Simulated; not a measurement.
The system is CoCl2O2.

```
Co Cl O
1.0
     3.58087   -3.92695    0.00000
     3.58087    3.92695    0.00000
    -0.42040    0.00000    3.45761
Co Cl O
1 2 2
Direct
  0.00000 0.00000 0.00000
  0.76552 0.76552 0.42794
  0.23448 0.23448 0.57206
  0.79184 0.20816 0.00000
  0.20816 0.79184 0.00000
```

The cell comes from a database or a generator and needn't be the stable form of this composition.

- Program: an electronic-structure code
- Task: relaxation of cell and atoms
- Functional: LDA
- Potentials or basis: built-in PAW
- Cutoff: 420 eV (not typed: the program's choice for these potentials)
- k mesh: 5 × 5 × 8
- Occupations: fermi-dirac, width 0.05 eV
- Spin: collinear spin, ferromagnetic start
- Starting moments: [2.0, 0.0, 0.0, 0.0, 0.0] μB
- Hubbard terms: Co d U = 4 eV

At the start: volume 19.45 Å³/atom.

Task: Where does the relaxation end?

Result: It ends after 20 steps and the volume is 13.04 Å³/atom (-32.9 %); space group C2/m (No. 12, to 0.05 Å); moment 1.61 μB per cell.

The path:
| step | energy change (eV) | largest force (eV/Å) | volume (Å³) |
| --- | --- | --- | --- |
| 1 | 0.0000 | 0.7198 | 97.24 |
| 2 | -0.2380 | 0.2760 | 85.02 |
| 3 | -0.3550 | 0.8817 | 75.46 |
| 4 | -0.4377 | 1.5121 | 68.41 |
| 5 | -0.5893 | 1.2475 | 64.30 |
| 6 | -0.6885 | 0.1532 | 66.87 |
| 7 | -0.7030 | 0.1301 | 66.52 |
| 8 | -0.7193 | 0.1084 | 64.12 |
| 9 | -0.7355 | 0.0842 | 66.04 |
| 10 | -0.7402 | 0.0413 | 65.95 |
| 11 | -0.7407 | 0.0399 | 65.92 |
| 12 | -0.7409 | 0.0030 | 65.96 |
| 13 | -0.7202 | 0.0075 | 65.96 |
| 14 | -0.7229 | 0.0079 | 65.50 |
| 15 | -0.7237 | 0.0030 | 65.32 |
| 16 | -0.7215 | 0.0032 | 65.32 |
| 17 | -0.7219 | 0.0034 | 65.24 |
| 18 | -0.7219 | 0.0007 | 65.22 |
| 19 | -0.7215 | 0.0008 | 65.22 |
| 20 | -0.7215 | 0.0008 | 65.22 |

Final structure:
```
Co Cl O
1.0
     3.27014   -2.98196   -0.13092
     3.27014    2.98196   -0.13092
    -0.51033    0.00000    3.36472
Co Cl O
1 2 2
Direct
  0.00000 0.00000 0.00000
  0.74965 0.74965 0.41945
  0.25035 0.25035 0.58055
  0.71730 0.28270 0.00000
  0.28270 0.71730 0.00000
```

Caveat: the magnetic or orbital state may not be the lowest; the volume moved by over 15 %; the plane-wave basis is chosen anew once the cell has moved, so the energies of steps on either side of that aren't comparable; the pressure holds a Pulay correction of +0.6 GPa for the finite cutoff; a cell with one magnetic atom can't hold antiferromagnetic order, which such compounds often take; the PAW data sets come from PBE, with cores solved anew for the run's functional, which leaves a small shift of forces and pressure.

Timing: the LDA+U cell relaxation behind this (5 atoms in its input) needed 3.5 min of wall time on 2 threads of Arm Neoverse V2, with a peak memory of 0.7 GiB. Command: `dft run input.yaml --threads 2 --pin off --max-ram 5632MiB --backend cpu --events-out ev --progress --plain --runs-dir out`. The host was shared with other jobs. The program was a development build.
